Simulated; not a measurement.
# GeAs (doublet): correlated methods under varied settings

Aim: run GeAs (doublet) at one geometry under a spread of methods and options, and see what each costs and gives.

The runs use an electronic-structure code, Gaussian basis; the settings change from run to run.

17 further runs of the same task are left out: 5 that didn't finish, 12 set aside as unsound or not needed.

## (1) The geometry

The geometry is a PBE0/def2-TZVP stationary point (not a proven minimum) of the parent state, kept for this charge and spin. No spin-orbit coupling is included. The filled d shell of Ge, As may be among the frozen orbitals whatever the setting's name suggests; the logs give the count.

2 atoms, charge 0, spin multiplicity 2.

Atoms are counted from 1 here; the program's logs count them from 0.

Bond lengths: Ge1–As2 2.531 Å.

## (2) CASSCF(5,6)/cc-pVDZ

in.yaml

```yaml
crystal:
  periodic: [false, false, false]
  atoms:
    - {symbol: Ge, position_ang: [0.000000, 0.000000, 0.000000]}
    - {symbol: As, position_ang: [0.000000, 0.000000, 2.531100]}
basis:
  gaussian: {orbitals: cc-pVDZ}
magnetization: {spin_polarized: false, initial_magnetization: 1}
correlation: {active_space: {window: {electrons: 5, orbitals: 6}, states: [{multiplicity: 2, weights: [0.5, 1, 1]}], root: 0}}
output: {forces: true}
```

Launch:

```bash
$ dft run in.yaml --threads 1 --pin off --events-out ev --progress --plain --max-ram 2393MiB
```

Log:

```text
Functional definition: HF
  name "HF"
  cite "Fock, Z. Phys. 61, 126 (1930) doi:10.1007/BF01340294"
  parent pbe
  exchange = exact_x
  correlation = 0
1049 factors; integrals over basis functions are off by at most 1.6e-7 eV
mean field evaluation 1: about -117265.2379 eV, gradient 1.2e1 eV
mean field evaluation 2: about -117265.2872 eV, gradient 1.2e1 eV
mean field evaluation 4: about -117266.1833 eV, gradient 1.6e0 eV
mean field evaluation 8: about -117266.2598 eV, gradient 3.0e-1 eV
mean field evaluation 16: about -117266.2661 eV, gradient 1.6e-6 eV
mean field evaluation 32: about -117264.3362 eV, gradient 9.4e0 eV
mean field evaluation 64: about -117266.2661 eV, gradient 3.8e-5 eV
mean field evaluation 96: about -117265.0606 eV, gradient 7.4e-3 eV
mean field -117266.26607324 eV, -4309.4557922617 hartree, gradient 1.6e-6 eV, S^2 0.750000; 10 other end points of the search recorded, 0 dependent functions left out
reference -117266.26607324 eV, -4309.4557922617 hartree; 33, 32 occupied and 21, 22 virtual orbitals, 1049 factors
state -117268.02201025 eV, -4309.5203217565 hartree
state -117268.02201025 eV, -4309.5203217565 hartree
state -117267.30083317 eV, -4309.4938189876 hartree
an earlier search ended where averaged states of different weights were degenerate, so these states were given the mean of their weights and the orbitals were optimised with it
the calculation of the forces begins
Total energy: -117268.02201025 eV, -4309.5203217565 hartree
Atom 0 at     0.000000     0.000000     0.000000 Å, force     0.000000    -0.000000     1.852497 eV/Å
Atom 1 at     0.000000     0.000000     2.531100 Å, force    -0.000000     0.000000    -1.852497 eV/Å
Dipole moment:    -0.000000     0.000000    -0.199019 e Å
```

It took 14 s on 1 thread of Arm Neoverse V2, shared host; peak memory 0.26 GiB.

From the report: 300 determinants; active occupations (of the averaged states) 1.55, 1.55, 1.55, 0.15, 0.15, 0.05.

## (3) CASSCF(9,5)/def2-SVP

in.yaml

```yaml
crystal:
  periodic: [false, false, false]
  atoms:
    - {symbol: Ge, position_ang: [0.000000, 0.000000, 0.000000]}
    - {symbol: As, position_ang: [0.000000, 0.000000, 2.531100]}
basis:
  gaussian: {orbitals: def2-SVP}
magnetization: {spin_polarized: false, initial_magnetization: 1}
correlation: {active_space: {window: {electrons: 9, orbitals: 5}}}
```

Same command.

Log (excerpt; [...] marks lines left out):

```text
Functional definition: HF
  name "HF"
  cite "Fock, Z. Phys. 61, 126 (1930) doi:10.1007/BF01340294"
  parent pbe
[...]
629 factors; integrals over basis functions are off by at most 7.9e-4 eV
[...]
mean field -117253.13852587 eV, -4308.9733637941 hartree, gradient 2.6e-6 eV, S^2 0.750000; 10 other end points of the search recorded, 0 dependent functions left out
reference -117253.13852587 eV, -4308.9733637941 hartree; 33, 32 occupied and 31, 32 virtual orbitals, 629 factors
state -117253.13852587 eV, -4308.9733637941 hartree
Total energy: -117253.13852587 eV, -4308.9733637941 hartree
```

Wall time 40 s (1 thread of Arm Neoverse V2, shared host); peak memory 0.26 GiB.

From the report: 5 determinants; active occupations 2.00, 2.00, 2.00, 2.00, 1.00. With so small a space the active step adds no correlation: the energy is the mean field's.

## (4) BCCD(T) on UHF/6-31G*

in.yaml

```yaml
crystal:
  periodic: [false, false, false]
  atoms:
    - {symbol: Ge, position_ang: [0.000000, 0.000000, 0.000000]}
    - {symbol: As, position_ang: [0.000000, 0.000000, 2.531100]}
basis:
  gaussian: {orbitals: "6-31G*"}
magnetization: {spin_polarized: true, initial_magnetization: 1}
correlation: {method: bccd_t, electrons: outside_noble_gas}
```

The command is unchanged.

Log (excerpt; [...] marks lines left out):

```text
Functional definition: HF
  name "HF"
  cite "Fock, Z. Phys. 61, 126 (1930) doi:10.1007/BF01340294"
  parent pbe
[...]
641 factors; integrals over basis functions are off by at most 1.2e-3 eV
[...]
mean field -117253.09637802 eV, -4308.9718148891 hartree, gradient 2.1e-6 eV, S^2 1.574577; 26 other end points of the search recorded, 0 dependent functions left out
determinant -117253.09637802 eV, -4308.9718148891 hartree, with singles and doubles -117257.45713336 eV, -4309.1320696919 hartree
determinant -117252.71121469 eV, -4308.9576603977 hartree, with singles and doubles -117257.29838009 eV, -4309.1262356168 hartree
determinant -117252.57490358 eV, -4308.9526510567 hartree, with singles and doubles -117256.81261387 eV, -4309.1083840375 hartree
determinant -117252.09683715 eV, -4308.9350824394 hartree, with singles and doubles -117256.14615794 eV, -4309.0838922339 hartree
[...]
determinant -117250.09693672 eV, -4308.8615874543 hartree, with singles and doubles -117255.50965577 eV, -4309.0605012105 hartree
determinant -117253.09637802 eV, -4308.9718148891 hartree, with singles and doubles -117257.48405170 eV, -4309.1330589228 hartree
determinant -117252.71121469 eV, -4308.9576603977 hartree, with singles and doubles -117257.37016975 eV, -4309.1288738381 hartree
28 core orbitals not correlated: weight in the atoms' cores, before any rotation towards them, 1.000 or more for the frozen orbitals, at most 0.000 for the correlated occupied ones
reference -117253.09637802 eV, -4308.9718148891 hartree; 5, 4 occupied and 37, 38 virtual orbitals, 641 factors
second order -3.33717334 eV of doubles, -0.00000000 eV of singles
cycle   1  -4.40235206 eV  change   -1.5e-2 eV  update   6.9e-2
[...]
cycle  17  -4.34180953 eV  change    1.3e-6 eV  update   8.2e-6
perturbative correction -0.32101419 eV, -0.0117970540 hartree
Total energy: -117257.75920175 eV, -4309.1431705004 hartree
```

Run time: 56 s. Hardware: 1 thread of Arm Neoverse V2, shared host; peak memory 0.26 GiB.

From the report: ⟨S²⟩ of the determinant 1.575 (pure doublet: 0.75); correlation -4.6628 eV; largest double amplitude 0.18. The determinant is far from a pure spin state, so its energy mixes those of several spin states (harmless only where they are near-degenerate, as at dissociation).

## (5) CCSD on ROHF/cc-pVDZ

in.yaml

```yaml
crystal:
  periodic: [false, false, false]
  atoms:
    - {symbol: Ge, position_ang: [0.000000, 0.000000, 0.000000]}
    - {symbol: As, position_ang: [0.000000, 0.000000, 2.531100]}
basis:
  gaussian: {orbitals: cc-pVDZ}
magnetization: {spin_polarized: false, initial_magnetization: 1}
correlation: {method: ccsd, electrons: valence, diis_vectors: 4}
accuracy: high
```

Same command.

Log (excerpt; [...] marks lines left out):

```text
Functional definition: HF
  name "HF"
  cite "Fock, Z. Phys. 61, 126 (1930) doi:10.1007/BF01340294"
  parent pbe
[...]
999 factors; integrals over basis functions are off by at most 4.5e-9 eV
[...]
mean field -117266.26607351 eV, -4309.4557922714 hartree, gradient 2.3e-8 eV, S^2 0.750000; 12 other end points of the search recorded, 0 dependent functions left out
[...]
determinant -117266.26607351 eV, -4309.4557922714 hartree, with singles and doubles -117272.32016256 eV, -4309.6782759405 hartree
determinant -117265.06055796 eV, -4309.4114903921 hartree, with singles and doubles -117271.65730638 eV, -4309.6539164252 hartree
determinant -117264.47574143 eV, -4309.3899987813 hartree, with singles and doubles -117269.92255245 eV, -4309.5901653941 hartree
determinant -117263.57775233 eV, -4309.3569982903 hartree, with singles and doubles -117269.92593610 eV, -4309.5902897411 hartree
determinant -117266.11061853 eV, -4309.4500794063 hartree, with singles and doubles -117272.33003617 eV, -4309.6786387891 hartree
determinant -117266.11061853 eV, -4309.4500794063 hartree, with singles and doubles -117272.33334779 eV, -4309.6787604886 hartree
determinant -117266.26607351 eV, -4309.4557922714 hartree, with singles and doubles -117272.32322342 eV, -4309.6783884249 hartree
unrestricted determinant -117267.12841411 eV, -4309.4874827039 hartree, S^2 1.5718
18 core orbitals not correlated: weight in the atoms' cores, before any rotation towards them, 1.000 or more for the frozen orbitals, at most 0.000 for the correlated occupied ones
reference -117266.26607351 eV, -4309.4557922714 hartree; 15, 14 occupied and 21, 22 virtual orbitals, 999 factors
second order -5.34189182 eV of doubles, -0.05059779 eV of singles
cycle   1  -6.05714872 eV  change    1.2e-6 eV  update   3.2e-6
[...]
cycle  20  -6.05714667 eV  change   4.3e-11 eV  update   1.1e-9
WARN: the results are in doubt because among natural orbitals full CI differs from the method by -0.111 eV
Total energy: -117272.32322018 eV, -4309.6783883058 hartree
In doubt: among natural orbitals full CI differs from the method by -0.111 eV
```

It took 32 s on 1 thread of Arm Neoverse V2, shared host; peak memory 0.26 GiB.

From the report: correlation -6.0571 eV; T1 0.029; largest double amplitude 0.20. Mind the lines of doubt at the end of the log.

## (6) All runs side by side

 † marks a result that the program doubts.

| level | correlated | functions | energy (eV) | time |
| --- | --- | --- | --- | --- |
| CASSCF(5,6)/cc-pVDZ (lowest root of an average) |  | 54 | -117268.0220 | 14 s |
| CASSCF(9,5)/def2-SVP |  | 64 | -117253.1385 | 40 s |
| BCCD(T) on UHF/6-31G* | outside noble gas | 70 | -117257.7592 | 56 s |
| CCSD on ROHF/cc-pVDZ † | valence | 54 | -117272.3232 | 32 s |

## (7) Results

```
quantity                                                  value
    runs                                                      4
quickest  CASSCF(5,6)/cc-pVDZ (lowest root of an average), 14 s
 slowest                            BCCD(T) on UHF/6-31G*, 56 s
```

In words: Total energies in different bases, with other cores or another treatment of relativity can't be set against each other. BCCD(T) on UHF/6-31G* took 4 times as long as CASSCF(5,6)/cc-pVDZ (lowest root of an average); the jobs differ in more than the method.
